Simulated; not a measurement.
# CH₂ClNSSi: single points with varied inputs, part 2 of 2

Gaussian basis; the settings change from run to run. The steps go on from the part before.

**7. B97M-V/cc-pVTZ**

File in.yaml:

```yaml
crystal:
  periodic: [false, false, false]
  atoms:
    - {symbol: N, position_ang: [-0.810244, -0.247995, 1.794315]}
    - {symbol: C, position_ang: [-0.096100, -0.206164, 0.769431]}
    - {symbol: S, position_ang: [1.691672, -0.507435, 0.611162]}
    - {symbol: Si, position_ang: [0.415295, 0.016699, -0.966586]}
    - {symbol: Cl, position_ang: [0.522475, 1.867083, -1.801386]}
    - {symbol: H, position_ang: [-1.780179, -0.025085, 1.572934]}
    - {symbol: H, position_ang: [0.118381, -0.965202, -2.025571]}
basis:
  gaussian: {orbitals: cc-pVTZ}
hamiltonian: {xc: {name: B97M-V}}
output: {forces: true}
```

On the command line:

```sh
dft run in.yaml --threads 2 --pin off --events-out ev --progress --plain --max-ram 4352MiB
```

Standard output:

```text
Functional definition: B97M-V
  name "B97M-V"
  cite "Mardirossian & Head-Gordon, J. Chem. Phys. 142, 074111 (2015) doi:10.1063/1.4907719"
  cite "Becke, J. Chem. Phys. 107, 8554 (1997) doi:10.1063/1.475007"
  cite "Vydrov & Van Voorhis, J. Chem. Phys. 133, 244103 (2010) doi:10.1063/1.3521275"
  # Of w^i u^j: cxij and so on, Table III.
  parameter cx00 = 1.000
  parameter cx01 = 1.308
  parameter cx02 = 1.901
  parameter cx10 = 0.416
  parameter cx11 = 3.070
  parameter css00 = 1.000
  parameter css02 = -1.855
  parameter css10 = -5.668
  parameter css32 = -20.497
  parameter css42 = -20.364
  parameter cos00 = 1.000
  parameter cos01 = 1.573
  parameter cos03 = -6.298
  parameter cos10 = 2.535
  parameter cos32 = -6.427
  parameter b = 6.0
  parameter c = 0.01
  gx(w, u) = cx00 + cx01*u + cx02*u^2 + (cx10 + cx11*u)*w
  gss(w, u) = css00 + css02*u^2 + css10*w + (css32*w^3 + css42*w^4)*u^2
  gos(w, u) = cos00 + cos01*u + cos03*u^3 + cos10*w + cos32*w^3*u^2
  exchange = spin_sum(e_x_unif_s*gx(b97_w, b97_u_x))
  correlation = spin_sum(e_c_pw_mod_same_spin*gss(b97_w, b97_u_same))
      + integral(e_c_pw_mod_opposite_spin*gos(b97_w_opposite, b97_u_opposite)) + vv10(b, c)
1275 factors; their error is unknown
mean field evaluation 1: about -33780.7615 eV, gradient 6.3e1 eV
mean field evaluation 2: about -33674.9675 eV, gradient 1.6e2 eV
mean field evaluation 4: about -33788.5676 eV, gradient 2.5e1 eV
mean field evaluation 8: about -33790.0560 eV, gradient 1.8e-1 eV
mean field evaluation 16: about -33790.0077 eV, gradient 3.5e-3 eV
mean field -33790.00773228 eV, -1241.7598804713 hartree, gradient 3.3e-5 eV, S^2 0.000000; 0 other end points of the search recorded, 0 dependent functions left out
the calculation of the forces begins
reference -33790.00778498 eV, -1241.7598824080 hartree; 31, 31 occupied and 159, 159 virtual orbitals, 1275 factors
Total energy: -33790.00778498 eV, -1241.7598824080 hartree
Atom 0 at    -0.810244    -0.247995     1.794315 Å, force    -0.106057    -0.001369     0.178033 eV/Å
Atom 1 at    -0.096100    -0.206164     0.769431 Å, force    -0.228364     0.069617    -0.212304 eV/Å
Atom 2 at     1.691672    -0.507435     0.611162 Å, force     0.187632    -0.045350     0.069013 eV/Å
Atom 3 at     0.415295     0.016699    -0.966586 Å, force    -0.085806    -0.110029     0.050316 eV/Å
Atom 4 at     0.522475     1.867083    -1.801386 Å, force     0.022493     0.107894    -0.058593 eV/Å
Atom 5 at    -1.780179    -0.025085     1.572934 Å, force     0.187952    -0.035141    -0.032551 eV/Å
Atom 6 at     0.118381    -0.965202    -2.025571 Å, force     0.022151     0.014379     0.006085 eV/Å
Dipole moment:    -0.216931    -0.015413    -0.414343 e Å
```

Run time: 8.5 s. Hardware: 2 threads of Intel Xeon 6975P-C, shared host.

Largest force 0.319 eV/Å, dipole 2.25 D.

**8. PBE-QIDH/pcseg-2**

This run has finite nuclei, a point charge of 2.00 e beside it.

Edit in.yaml of step 7 so:

```diff
@@ -11,4 +11,4 @@
 basis:
-  gaussian: {orbitals: cc-pVTZ}
-hamiltonian: {xc: {name: B97M-V}}
+  gaussian: {orbitals: pcseg-2, nuclear_model: gaussian, point_charges: [{charge: 2.00, position_ang: [5.132, -0.011, -0.892]}]}
+hamiltonian: {xc: {name: PBE-QIDH}}
 output: {forces: true}
```

The command is unchanged.

Standard output:

```text
Functional definition: PBE-QIDH
  name "PBE-QIDH"
  cite "Brémond, Sancho-García, Pérez-Jiménez & Adamo, J. Chem. Phys. 141, 031101 (2014) doi:10.1063/1.4890314"
  cite "Perdew, Burke & Ernzerhof, Phys. Rev. Lett. 77, 3865 (1996) doi:10.1103/PhysRevLett.77.3865"
  parameter a = 3^(-1/3)
  parameter c = 1/3
  exchange = (1 - a)*pbe_x + a*exact_x
  correlation = (1 - c)*pbe_c + c*(mp2_os + mp2_ss)
1188 factors; integrals over basis functions are off by at most 9.7e-4 eV
mean field evaluation 1: about -33765.3645 eV, gradient 3.4e1 eV
mean field evaluation 2: about -33765.6193 eV, gradient 3.4e1 eV
mean field evaluation 4: about -33768.2835 eV, gradient 5.2e0 eV
mean field evaluation 8: about -33768.3693 eV, gradient 5.6e-1 eV
mean field evaluation 16: about -33768.3714 eV, gradient 7.0e-4 eV
mean field -33768.37140726 eV, -1240.9647601926 hartree, gradient 6.0e-6 eV, S^2 0.000000; 0 other end points of the search recorded, 0 dependent functions left out
17 core orbitals not correlated: weight in the atoms' cores, before any rotation towards them, 1.000 or more for the frozen orbitals, at most 0.000 for the correlated occupied ones
reference -33768.37141997 eV, -1240.9647606596 hartree; 14, 14 occupied and 159, 159 virtual orbitals, 1188 factors
second order -24.85771688 eV of doubles, -0.00000000 eV of singles
the calculation of the forces begins
Total energy: -33776.65732559 eV, -1241.2692620750 hartree
Atom 0 at    -0.810244    -0.247995     1.794315 Å, force     0.849291     0.063012    -1.053718 eV/Å
Atom 1 at    -0.096100    -0.206164     0.769431 Å, force    -1.776468     0.383620     0.607621 eV/Å
Atom 2 at     1.691672    -0.507435     0.611162 Å, force     1.958487    -0.148396    -0.306755 eV/Å
Atom 3 at     0.415295     0.016699    -0.966586 Å, force    -0.868056     0.282891    -0.391250 eV/Å
Atom 4 at     0.522475     1.867083    -1.801386 Å, force     0.181258    -0.512489     0.324851 eV/Å
Atom 5 at    -1.780179    -0.025085     1.572934 Å, force     0.126577    -0.106371     0.132859 eV/Å
Atom 6 at     0.118381    -0.965202    -2.025571 Å, force     0.126910     0.105135     0.244889 eV/Å
Dipole moment:    -1.226950     0.058048    -0.385075 e Å
```

It took 13 s on 2 threads of Intel Xeon 6975P-C, shared host; peak memory 0.6 GiB.

Largest force 1.988 eV/Å, dipole 6.18 D.

**9. BHLYP/cc-pVDZ**

Options: coordinates scaled by 1.05, density fitting with def2-universal-jkfit.

File in.yaml:

```yaml
crystal:
  periodic: [false, false, false]
  atoms:
    - {symbol: N, position_ang: [-0.850756, -0.260395, 1.884030]}
    - {symbol: C, position_ang: [-0.100905, -0.216472, 0.807903]}
    - {symbol: S, position_ang: [1.776256, -0.532807, 0.641721]}
    - {symbol: Si, position_ang: [0.436060, 0.017534, -1.014915]}
    - {symbol: Cl, position_ang: [0.548598, 1.960437, -1.891455]}
    - {symbol: H, position_ang: [-1.869188, -0.026339, 1.651581]}
    - {symbol: H, position_ang: [0.124300, -1.013462, -2.126850]}
basis:
  gaussian: {orbitals: cc-pVDZ, fitting: {mean_field: def2-universal-jkfit}}
hamiltonian: {xc: {name: BHLYP}}
```

Same command.

Standard output:

```text
Functional definition: BHLYP
  name "BHLYP"
  cite "Becke, J. Chem. Phys. 98, 1372 (1993) doi:10.1063/1.464304"
  cite "Becke, Phys. Rev. A 38, 3098 (1988) doi:10.1103/PhysRevA.38.3098"
  cite "Lee, Yang & Parr, Phys. Rev. B 37, 785 (1988) doi:10.1103/PhysRevB.37.785"
  parameter a = 0.5
  exchange = (1 - a)*b88_x + a*exact_x
  correlation = lyp_c
572 factors; integrals over basis functions are off by at most 3.5e-1 eV
mean field evaluation 1: about -33790.0009 eV, gradient 3.8e1 eV
mean field evaluation 2: about -33785.9199 eV, gradient 5.6e1 eV
mean field evaluation 4: about -33793.5969 eV, gradient 3.6e0 eV
mean field evaluation 8: about -33793.6329 eV, gradient 1.6e-1 eV
mean field evaluation 16: about -33793.6330 eV, gradient 5.2e-5 eV
mean field -33793.63302764 eV, -1241.8931076186 hartree, gradient 5.2e-5 eV, S^2 0.000000; 0 other end points of the search recorded, 0 dependent functions left out
reference -33793.63320047 eV, -1241.8931139698 hartree; 31, 31 occupied and 61, 61 virtual orbitals, 572 factors
Total energy: -33793.63320047 eV, -1241.8931139698 hartree
```

Run time: 1.1 s. Hardware: 2 threads of Intel Xeon 6975P-C, shared host.

**10. rPW86-PBE/pcseg-2**

This run has multiplicity 3, a point charge of 2.00 e beside it.

File in.yaml:

```yaml
crystal:
  periodic: [false, false, false]
  atoms:
    - {symbol: N, position_ang: [-0.810244, -0.247995, 1.794315]}
    - {symbol: C, position_ang: [-0.096100, -0.206164, 0.769431]}
    - {symbol: S, position_ang: [1.691672, -0.507435, 0.611162]}
    - {symbol: Si, position_ang: [0.415295, 0.016699, -0.966586]}
    - {symbol: Cl, position_ang: [0.522475, 1.867083, -1.801386]}
    - {symbol: H, position_ang: [-1.780179, -0.025085, 1.572934]}
    - {symbol: H, position_ang: [0.118381, -0.965202, -2.025571]}
basis:
  gaussian: {orbitals: pcseg-2, point_charges: [{charge: 2.00, position_ang: [4.767, 0.060, 0.535]}]}
magnetization: {spin_polarized: true, initial_magnetization: 2}
hamiltonian: {xc: {name: rPW86-PBE}}
```

Same command.

Standard output:

```text
Functional definition: rPW86-PBE
  name "rPW86-PBE"
  cite "Murray, Lee & Langreth, J. Chem. Theory Comput. 5, 2754 (2009) doi:10.1021/ct900365q"
  cite "Perdew, Burke & Ernzerhof, Phys. Rev. Lett. 77, 3865 (1996) doi:10.1103/PhysRevLett.77.3865"
  parent pbe
  exchange = rpw86_x
  correlation = pbe_c
1194 factors; their error is unknown
mean field evaluation 1: about -33810.6191 eV, gradient 5.7e1 eV
mean field evaluation 2: about -33491.0124 eV, gradient 2.0e2 eV
mean field evaluation 4: about -33826.7848 eV, gradient 2.8e1 eV
mean field evaluation 8: about -33831.3497 eV, gradient 1.7e0 eV
mean field evaluation 16: about -33831.3074 eV, gradient 4.9e-3 eV
mean field evaluation 32: about -33829.9419 eV, gradient 1.0e1 eV
mean field -33831.30736407 eV, -1243.2776139457 hartree, gradient 2.7e-5 eV, S^2 2.005216; 6 other end points of the search recorded, 0 dependent functions left out
reference -33831.30748572 eV, -1243.2776184164 hartree; 32, 30 occupied and 158, 160 virtual orbitals, 1194 factors
Total energy: -33831.30748572 eV, -1243.2776184164 hartree
```

Wall time 16 s (2 threads of Intel Xeon 6975P-C, shared host); peak memory 0.48 GiB.

⟨S²⟩ 2.005.

**11. The runs in one table**

| level | charge | multiplicity | geometry | functions | energy (eV) | time |
| --- | --- | --- | --- | --- | --- | --- |
| r2SCAN/6-31++G** | 0 | 1 | relaxed | 119 | -33864.327 | 5 s |
| PBE-QIDH/aug-pcseg-2 | 0 | 1 | relaxed, point charge | 288 | -33777.627 | 42 s |
| revPBE/aug-cc-pVDZ | 1 | 2 | relaxed | 145 | -33781.412 | 5.5 s |
| CCSD/pcseg-2 | 0 | 1 | shaken | 190 | -33750.484 | 2.5 min |
| revPBE0/def2-TZVP | -1 | 2 | relaxed | 185 | -33791.317 | 15 s |
| B97M-V/cc-pVTZ | 0 | 1 | relaxed | 190 | -33790.008 | 8.5 s |
| PBE-QIDH/pcseg-2 | 0 | 1 | relaxed, point charge | 190 | -33776.657 | 13 s |
| BHLYP/cc-pVDZ | 0 | 1 | scaled | 92 | -33793.633 | 1.1 s |
| rPW86-PBE/pcseg-2 | 0 | 3 | relaxed, point charge | 190 | -33831.307 | 16 s |

**12. Outcome**

This closing draws on all 2 parts.

| quantity | value |
| --- | --- |
| runs | 9 |
| quickest | BHLYP/cc-pVDZ, 1.1 s |
| slowest | CCSD/pcseg-2, 2.5 min |
| spread of total energies, same state and geometry | 74.3 eV |
| dipole, same state and geometry | 2.25 to 2.59 D |

**Reading.** CCSD/pcseg-2 took 145 times as long as BHLYP/cc-pVDZ. The jobs differ in tasks and options as well as level. Some of these runs are scalar-relativistic and others not, which shifts the totals of all-electron atoms past neon by eV; core potentials, where a basis has them, take the core out of the total altogether. At the PBE0-D4/def2-TZVP geometry and in the same state, runs without warnings or point charges leave forces up to 0.91 eV/Å (r2SCAN/6-31++G**).
